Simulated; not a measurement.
# SrO: single points about a listed cell, part 2 of 2

A set of self-consistent runs on SrO under swapped elements, distortions that keep the symmetry, other functionals, to map its energy surface near the listed cell.

DFT PBE, scalar-relativistic, plane waves, PAW. The steps go on from the part before.

### Step 7. Variant: occupations.method fermi_dirac, occupations.width 0.05

File input.yaml:

```yaml
crystal:
  lattice:
    - [0.0, 2.687034276, 2.687034276]
    - [2.687034276, 0.0, 2.687034276]
    - [2.687034276, 2.687034276, 0.0]
  atoms:
    - { symbol: Sr, position: [0.0, 0.0, 0.0] }
    - { symbol: O, position: [0.5, 0.5, 0.5] }
basis:
  ecutwfc: 420
kpoints:
  mp_grid: { grid: [8, 8, 8] }
hamiltonian:
  xc: pbe
scf:
  occupations: { method: fermi_dirac, width: 0.05 }
output:
  forces: true
  eigenvalues: true
  stress: true
```

Run with:

```console
$ dft run input.yaml --threads 1 --pin off --max-ram 1331MiB --backend cpu --events-out ev --progress --plain --runs-dir out
```

Standard output (excerpt; [...] marks lines left out):

```text
Warning: RAYON_NUM_THREADS=1 ignored (pool sized by the plan → 1); use --threads N
[...]
Pseudopotentials: kind: paw
Pseudopotential: Sr, paw, valence charge 10, recommended cutoff 420 eV (normal), Sr.paw
Pseudopotential: O, paw, valence charge 6, recommended cutoff 420 eV (normal), O.paw
Functional definition: PBE
[...]
Crystal: 2 atoms, lattice volume = 38.802 Å³
Basis set: ecut = 420 eV, 749 PW (Γ), exchange–correlation on 54×54×54 points (8 copies of the dense FFT grid, shifted against one another)
Bands: 12, of which v1, the nominal top of the filled ones, is band 8 counted from 1 (7 counted from 0)
Symmetry: 48 space group operations
Space group: Fm-3m (ITA 225), of the structure as read, at distance tolerance 3.4e-5 Å
k-points: 29 of 512
[...]
SCF iter   1: F=—  HF=-4114.539827 eV  |F-HF|=—  |Δ(HF+E_count)|=         —  Δρ=3.78e-4  dr2=1.42e-5  ethr=1.77e-3  ⟨swp⟩=7.8  Hψ=2678  notcnv=0
[...]
SCF iter   7: F=-4114.540850 eV  HF=-4114.540850 eV  |F-HF|=6.65e-9  |Δ(HF+E_count)|=   2.67e-8  Δρ=4.29e-6  dr2=7.66e-9  ethr=6.25e-10  ⟨swp⟩=5.5  Hψ=1357  notcnv=0
[...]
SCF converged after 7 iterations
Free energy (F): -4114.540850 eV
[...]
E sigma→0 (E₀):  -4114.540850 eV
Fermi energy:    8.204697 eV
[...]
--- Forces (eV/Å), atoms counted from 1 ---
  atom   1  Sr    -0.00000000     0.00000000    -0.00000000
  atom   2  O      0.00000000    -0.00000000     0.00000000
[...]
--- Stress (GPa, compression-positive) ---
       -6.847155       0.000000      -0.000000
        0.000000      -6.847155       0.000000
       -0.000000       0.000000      -6.847155
  P = ⅓ Tr σ = -6.8472 GPa (-68.472 kbar)
--- Band table (eV; the first three rows and the last of 29) ---
  k-point 0: bands = ["-26.2311", "-8.3200", "-7.9783", "-7.9783", "-7.9783", "6.5867", "6.5867", "6.5867", "9.7115", "12.5215", "12.5215", "12.5215"]
[...]
```

It took 0.95 s on 1 thread of an Arm CPU, shared host; peak memory 0.27 GiB.

```csv
run,ending,energy change,pressure (GPa),gap (eV),force (eV/Å),cycles,time
step 6,converged,0,-6.8,3.12,0.00,7,1.3 s
variant,converged,0.0 meV/atom (σ→0),-6.8,3.12,0.00,7,0.95 s
```

The changed input (smearing) leaves the energy the same to the digits printed.

### Step 8. A change within the space group

The change: strain xx, yy, zz, yz, xz, xy = +1.0, +1.0, +1.0, +0.0, +0.0, +0.0 %.

File input.yaml:

```yaml
crystal:
  lattice:
    - [0.0, 2.594778456, 2.594778456]
    - [2.594778456, 0.0, 2.594778456]
    - [2.594778456, 2.594778456, 0.0]
  atoms:
    - { symbol: Sr, position: [0.0, 0.0, 0.0] }
    - { symbol: O, position: [0.5, 0.5, 0.5] }
basis:
  ecutwfc: 420
kpoints:
  mp_grid: { grid: [8, 8, 8] }
hamiltonian:
  xc: pbe
scf:
  occupations: { method: gaussian, width: 0.02 }
output:
  forces: true
  stress: true
  eigenvalues: true
```

Run with:

```console
$ dft run input.yaml --threads 1 --pin off --max-ram 1331MiB --backend cpu --events-out ev --progress --plain --runs-dir out
```

Standard output (excerpt; [...] marks lines left out):

```text
Warning: RAYON_NUM_THREADS=1 ignored (pool sized by the plan → 1); use --threads N
[...]
[... 4 set-up lines as earlier in the session ...]
[...]
Crystal: 2 atoms, lattice volume = 34.941 Å³
Basis set: ecut = 420 eV, 701 PW (Γ), exchange–correlation on 50×50×50 points (8 copies of the dense FFT grid, shifted against one another)
Bands: 12, of which v1, the nominal top of the filled ones, is band 8 counted from 1 (7 counted from 0)
[... 1 set-up line as earlier in the session ...]
Space group: Fm-3m (ITA 225), of the structure as read, at distance tolerance 3.3e-5 Å
k-points: 29 of 512
[...]
SCF iter   1: F=—  HF=-4114.627668 eV  |F-HF|=—  |Δ(HF+E_count)|=         —  Δρ=3.75e-4  dr2=7.69e-6  ethr=1.77e-3  ⟨swp⟩=8.8  Hψ=2800  notcnv=0
[...]
SCF iter   7: F=-4114.628620 eV  HF=-4114.628620 eV  |F-HF|=1.08e-8  |Δ(HF+E_count)|=   3.48e-8  Δρ=5.75e-6  dr2=1.25e-8  ethr=6.25e-10  ⟨swp⟩=5.0  Hψ=1122  notcnv=0
[...]
SCF converged after 7 iterations
Free energy (F): -4114.628620 eV
[...]
E sigma→0 (E₀):  -4114.628620 eV
Fermi energy:    9.300855 eV
[...]
--- Forces (eV/Å), atoms counted from 1 ---
  atom   1  Sr    -0.00000000     0.00000000    -0.00000000
  atom   2  O      0.00000000    -0.00000000    -0.00000000
[...]
--- Stress (GPa, compression-positive) ---
        0.267821      -0.000000       0.000000
        0.000000       0.267821       0.000000
       -0.000000       0.000000       0.267821
  P = ⅓ Tr σ = 0.2678 GPa (2.678 kbar)
--- Band table (eV; the first three rows and the last of 29) ---
  k-point 0: bands = ["-24.7679", "-7.3904", "-6.4344", "-6.4344", "-6.4344", "7.6383", "7.6383", "7.6383", "11.4502", "13.8352", "13.8352", "13.8352"]
[...]
```

It took 0.89 s on 1 thread of an Arm CPU, shared host; peak memory 0.26 GiB.

### Step 9. Changed: n_extra_bands 8

input.yaml: that of step 8 with these lines changed.

```diff
@@ -16,5 +16,6 @@
   occupations: { method: gaussian, width: 0.02 }
+  n_extra_bands: 8
 output:
   forces: true
+  eigenvalues: true
   stress: true
-  eigenvalues: true
```

Run with:

```console
$ dft run input.yaml --threads 1 --pin off --max-ram 1331MiB --backend cpu --events-out ev --progress --plain --runs-dir out
```

Standard output (excerpt; [...] marks lines left out):

```text
Warning: RAYON_NUM_THREADS=1 ignored (pool sized by the plan → 1); use --threads N
scf.n_extra_bands = 8 over 8 filled bands (N_el = 16.0): the run solves 16 bands
[...]
[... 4 set-up lines as earlier in the session ...]
[...]
Crystal: 2 atoms, lattice volume = 34.941 Å³
Basis set: ecut = 420 eV, 701 PW (Γ), exchange–correlation on 50×50×50 points (8 copies of the dense FFT grid, shifted against one another)
Bands: 16, of which v1, the nominal top of the filled ones, is band 8 counted from 1 (7 counted from 0)
[... 2 set-up lines as earlier in the session ...]
k-points: 29 of 512
[...]
SCF iter   1: F=—  HF=-4114.627852 eV  |F-HF|=—  |Δ(HF+E_count)|=         —  Δρ=3.59e-4  dr2=5.07e-6  ethr=1.77e-3  ⟨swp⟩=8.9  Hψ=3390  notcnv=0  defer=1
[...]
SCF iter   6: F=-4114.628620 eV  HF=-4114.628620 eV  |F-HF|=2.74e-8  |Δ(HF+E_count)|=   4.22e-8  Δρ=9.16e-6  dr2=3.15e-8  ethr=6.25e-10  ⟨swp⟩=7.9  Hψ=2004  notcnv=0
[...]
SCF converged after 6 iterations
Free energy (F): -4114.628620 eV
[...]
E sigma→0 (E₀):  -4114.628620 eV
Fermi energy:    9.300820 eV
[...]
--- Forces (eV/Å), atoms counted from 1 ---
  atom   1  Sr    -0.00000000     0.00000000    -0.00000000
  atom   2  O      0.00000000    -0.00000000     0.00000000
[...]
--- Stress (GPa, compression-positive) ---
        0.267647      -0.000000       0.000000
       -0.000000       0.267647       0.000000
       -0.000000      -0.000000       0.267647
  P = ⅓ Tr σ = 0.2676 GPa (2.676 kbar)
--- Band table (eV; the first three rows and the last of 29) ---
  k-point 0: bands = ["-24.7679", "-7.3905", "-6.4344", "-6.4344", "-6.4344", "7.6382", "7.6382", "7.6382", "11.4502", "13.8352", "13.8352", "13.8352", "15.9459", "15.9459", "19.9722", "30.3582"]
[...]
```

Wall time 1 s (1 thread of an Arm CPU, shared host); peak memory 0.26 GiB.

```csv
run,ending,energy change,pressure (GPa),gap (eV),force (eV/Å),cycles,time
step 8,converged,0,0.3,3.33,0.00,7,0.89 s
variant,converged,0.0 meV/atom,0.3,3.33,0.00,6,1 s
```

With the changed band count the energy agrees within 0.5 meV/atom. Cost: 6 SCF cycles against 7.

### Step 10. Functional and cell changed: PBEsol

Against the listed cell: strain xx, yy, zz, yz, xz, xy = +4.6, +4.6, +4.6, +0.0, +0.0, +0.0 %.

File input.yaml:

```yaml
crystal:
  lattice:
    - [0.0, 2.688473364, 2.688473364]
    - [2.688473364, 0.0, 2.688473364]
    - [2.688473364, 2.688473364, 0.0]
  atoms:
    - { symbol: Sr, position: [0.0, 0.0, 0.0] }
    - { symbol: O, position: [0.5, 0.5, 0.5] }
basis:
  ecutwfc: 420
kpoints:
  mp_grid: { grid: [8, 8, 8] }
hamiltonian:
  xc: pbesol
scf:
  occupations: { method: gaussian, width: 0.02 }
output:
  forces: true
  stress: true
  eigenvalues: true
  populations: true
```

Run with:

```console
$ dft run input.yaml --threads 1 --pin off --max-ram 1331MiB --backend cpu --events-out ev --progress --plain --runs-dir out
```

Standard output (excerpt; [...] marks lines left out):

```text
Warning: RAYON_NUM_THREADS=1 ignored (pool sized by the plan → 1); use --threads N
[...]
[... 3 set-up lines as earlier in the session ...]
Functional definition: PBEsol
[...]
Crystal: 2 atoms, lattice volume = 38.864 Å³
Basis set: ecut = 420 eV, 749 PW (Γ), exchange–correlation on 54×54×54 points (8 copies of the dense FFT grid, shifted against one another)
Bands: 12, of which v1, the nominal top of the filled ones, is band 8 counted from 1 (7 counted from 0)
[... 2 set-up lines as earlier in the session ...]
k-points: 29 of 512
[...]
SCF iter   1: F=—  HF=-4055.946733 eV  |F-HF|=—  |Δ(HF+E_count)|=         —  Δρ=1.42e-2  dr2=7.69e-2  ethr=1.77e-3  ⟨swp⟩=8.8  Hψ=2721  notcnv=0
[...]
SCF iter   6: F=-4055.931083 eV  HF=-4055.931083 eV  |F-HF|=5.73e-11  |Δ(HF+E_count)|=   8.23e-9  Δρ=8.47e-7  dr2=1.02e-10  ethr=3.42e-11  ⟨swp⟩=2.9  Hψ=1236  notcnv=0
[...]
SCF converged after 6 iterations
Free energy (F): -4055.931083 eV
[...]
E sigma→0 (E₀):  -4055.931083 eV
Fermi energy:    7.887524 eV
[...]
--- Forces (eV/Å), atoms counted from 1 ---
  atom   1  Sr    -0.00000000     0.00000000     0.00000000
  atom   2  O      0.00000000    -0.00000000    -0.00000000
[...]
--- Stress (GPa, compression-positive) ---
       -9.826737       0.000000       0.000000
       -0.000000      -9.826737       0.000000
       -0.000000      -0.000000      -9.826737
  P = ⅓ Tr σ = -9.8267 GPa (-98.267 kbar)
--- Band table (eV; the first three rows and the last of 29) ---
  k-point 0: bands = ["-26.2792", "-8.4136", "-8.0418", "-8.0418", "-8.0418", "6.3996", "6.3996", "6.3996", "9.3753", "12.2961", "12.2961", "12.2961"]
[...]
--- Löwdin populations: 2 sites ---
  site symbol       q [e]
     0     Sr      8.3786
     1      O      7.3069
  spilling = 0.019657 (of n_electrons = 16.000000)
```

Wall time 1.2 s (1 thread of an Arm CPU, shared host); peak memory 0.27 GiB.

By site:

```csv
atom,Löwdin electrons
Sr1,8.38
O2,7.31
```

The Löwdin counts miss 0.31 of the 16 electrons, which the atomic orbitals do not span, so they are no charges.

### Step 11. Summary of results

The summary covers parts 1 to 2.

| step | case | energy (meV/atom) | pressure (GPa) | largest force (eV/Å) | gap on the mesh (eV) |
| --- | --- | --- | --- | --- | --- |
| 3 | substitution of an element, cell strained: Sr → Mg | n/a | -12.2 | 0.00 | 3.58 |
| 6 | a change within the space group | +0.0 | -6.8 | 0.00 | 3.12 |
| 8 | a change within the space group | -43.9 | 0.3 | 0.00 | 3.33 |
| 10 | functional and cell changed: PBEsol | n/a | -9.8 | 0.00 | 2.98 |

Energies are counted from step 6, with the smearing taken to zero. Other atoms or functionals have another zero of energy (n/a). 

**Reading.** Among the distorted cells of the listed formula and level the gap runs from 3.12 eV to 3.33 eV.
